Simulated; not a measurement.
**SiGeH₆ (singlet): trial inputs and their diagnosis at a displaced geometry (v1)**

2 inputs are run for SiGeH₆ (singlet) as typed; the log has to tell whether the result can be used and what must change.

Computed with an electronic-structure code, Gaussian basis. Level: the settings change from run to run.

**1. What is computed**

The geometry is a PBE0/def2-TZVP stationary point (not a proven minimum) with its atoms shifted at random (size 0.040 Å). No spin-orbit coupling is included. The filled d shell of Ge counts as core when cores are frozen.

8 atoms, charge 0, spin multiplicity 1.

Atoms are counted from 1 here; the program's logs count them from 0.

Bond lengths: Si1–Ge2 2.379 Å, Si1–H3 1.513 Å, Si1–H4 1.497 Å, Si1–H5 1.585 Å, Ge2–H6 1.527 Å, Ge2–H7 1.557 Å, Ge2–H8 1.554 Å. Angles: Ge2–Si1–H3 108.3°, Ge2–Si1–H4 112.3°, Ge2–Si1–H5 112.2°, H3–Si1–H4 111.6°, H3–Si1–H5 105.9°, H4–Si1–H5 106.5°, Si1–Ge2–H6 109.8°, Si1–Ge2–H7 110.4°, Si1–Ge2–H8 112.4°, H6–Ge2–H7 111.7°, H6–Ge2–H8 107.0°, H7–Ge2–H8 105.4°.

**2. Input 1**

Contents of in.yaml:

```yaml
crystal:
  periodic: [false, false, false]
  atoms:
    - {symbol: Si, position_ang: [-1.685594, 0.005034, 0.010857]}
    - {symbol: Ge, position_ang: [0.692873, -0.003108, -0.001795]}
    - {symbol: H, position_ang: [-2.155256, 1.442340, -0.040794]}
    - {symbol: H, position_ang: [-2.250228, -0.715815, 1.195175]}
    - {symbol: H, position_ang: [-2.294146, -0.696534, -1.274027]}
    - {symbol: H, position_ang: [1.206157, -1.440960, -0.031101]}
    - {symbol: H, position_ang: [1.245446, 0.779907, 1.225686]}
    - {symbol: H, position_ang: [1.282058, 0.714797, -1.248118]}
basis:
  gaussian: {orbitals: STO-3G}
correlation: {active_space: {ras: {orbitals: [7, 0, 7], electrons: 34, max_holes: 2, max_particles: 2}, fixed_orbitals: true}}
scf: {lower_state_search: full}
output: {forces: true}
```

Launch:

```console
$ dft run in.yaml --threads 1 --pin off --events-out ev --progress --plain --max-ram 2393MiB
```

Standard output:

```text
Functional definition: HF
  name "HF"
  cite "Fock, Z. Phys. 61, 126 (1930) doi:10.1007/BF01340294"
  parent pbe
  exchange = exact_x
  correlation = 0
355 factors; integrals over basis functions are off by at most 3.3e-5 eV
mean field evaluation 1: about -63697.2527 eV, gradient 9.4e0 eV
mean field evaluation 2: about -63697.2572 eV, gradient 9.4e0 eV
mean field evaluation 4: about -63697.7235 eV, gradient 5.4e-1 eV
mean field evaluation 8: about -63697.7257 eV, gradient 2.3e-6 eV
mean field -63697.72571385 eV, -2340.8482441147 hartree, gradient 6.3e-6 eV, S^2 0.000000; 0 other end points of the search recorded, 0 dependent functions left out
reference -63697.72571385 eV, -2340.8482441147 hartree; 26, 26 occupied and 7, 7 virtual orbitals, 355 factors
Error: 34 electrons in 14 orbitals form no window around the highest filled level of the reference
```

Run time: 0.18 s. Hardware: 1 thread of Arm Neoverse V2, shared host.

**Diagnosis.** The run stopped with an error. The electron count of the restricted space is wrong. To mend it, count the correlated electrons again.

**3. Input 2**

Contents of in.yaml:

```yaml
crystal:
  periodic: [false, false, false]
  atoms:
    - {symbol: Si, position_ang: [-1.685594, 0.005034, 0.010857]}
    - {symbol: Ge, position_ang: [0.692873, -0.003108, -0.001795]}
    - {symbol: H, position_ang: [-2.155256, 1.442340, -0.040794]}
    - {symbol: H, position_ang: [-2.250228, -0.715815, 1.195175]}
    - {symbol: H, position_ang: [-2.294146, -0.696534, -1.274027]}
    - {symbol: H, position_ang: [1.206157, -1.440960, -0.031101]}
    - {symbol: H, position_ang: [1.245446, 0.779907, 1.225686]}
    - {symbol: H, position_ang: [1.282058, 0.714797, -1.248118]}
basis:
  gaussian: {orbitals: 6-31G, fitting: {mean_field: def2-universal-jkfit}}
correlation: {active_space: {ras: {orbitals: [26, 0, 28], electrons: 49, max_holes: 2, max_particles: 2}, fixed_orbitals: true}}
```

The command is unchanged.

Standard output:

```text
Functional definition: HF
  name "HF"
  cite "Fock, Z. Phys. 61, 126 (1930) doi:10.1007/BF01340294"
  parent pbe
  exchange = exact_x
  correlation = 0
502 factors; integrals over basis functions are off by at most 9.5e-2 eV
mean field evaluation 1: about -64418.4630 eV, gradient 1.0e1 eV
mean field evaluation 2: about -64418.9963 eV, gradient 3.1e0 eV
mean field evaluation 4: about -64419.0362 eV, gradient 1.1e-1 eV
mean field evaluation 8: about -64419.0371 eV, gradient 2.1e-6 eV
mean field -64419.03708948 eV, -2367.3559482467 hartree, gradient 2.1e-6 eV, S^2 0.000000; 0 other end points of the search recorded, 0 dependent functions left out
reference -64419.03708948 eV, -2367.3559482467 hartree; 26, 26 occupied and 28, 28 virtual orbitals, 502 factors
Error: 49 electrons in 54 orbitals form no window around the highest filled level of the reference
```

Run time: 0.27 s. Hardware: 1 thread of Arm Neoverse V2, shared host.

Diagnosis: The run stopped with an error. The electron count of the restricted space is wrong. To mend it, count the correlated electrons again.

**4. Summary**

```csv
input,level,ended,cause,time
1,CISD/STO-3G,stopped by an error,the electron count of the restricted space is wrong,0.18 s
2,CISD/6-31G,stopped by an error,the electron count of the restricted space is wrong,0.27 s
```

2 stopped by an error.
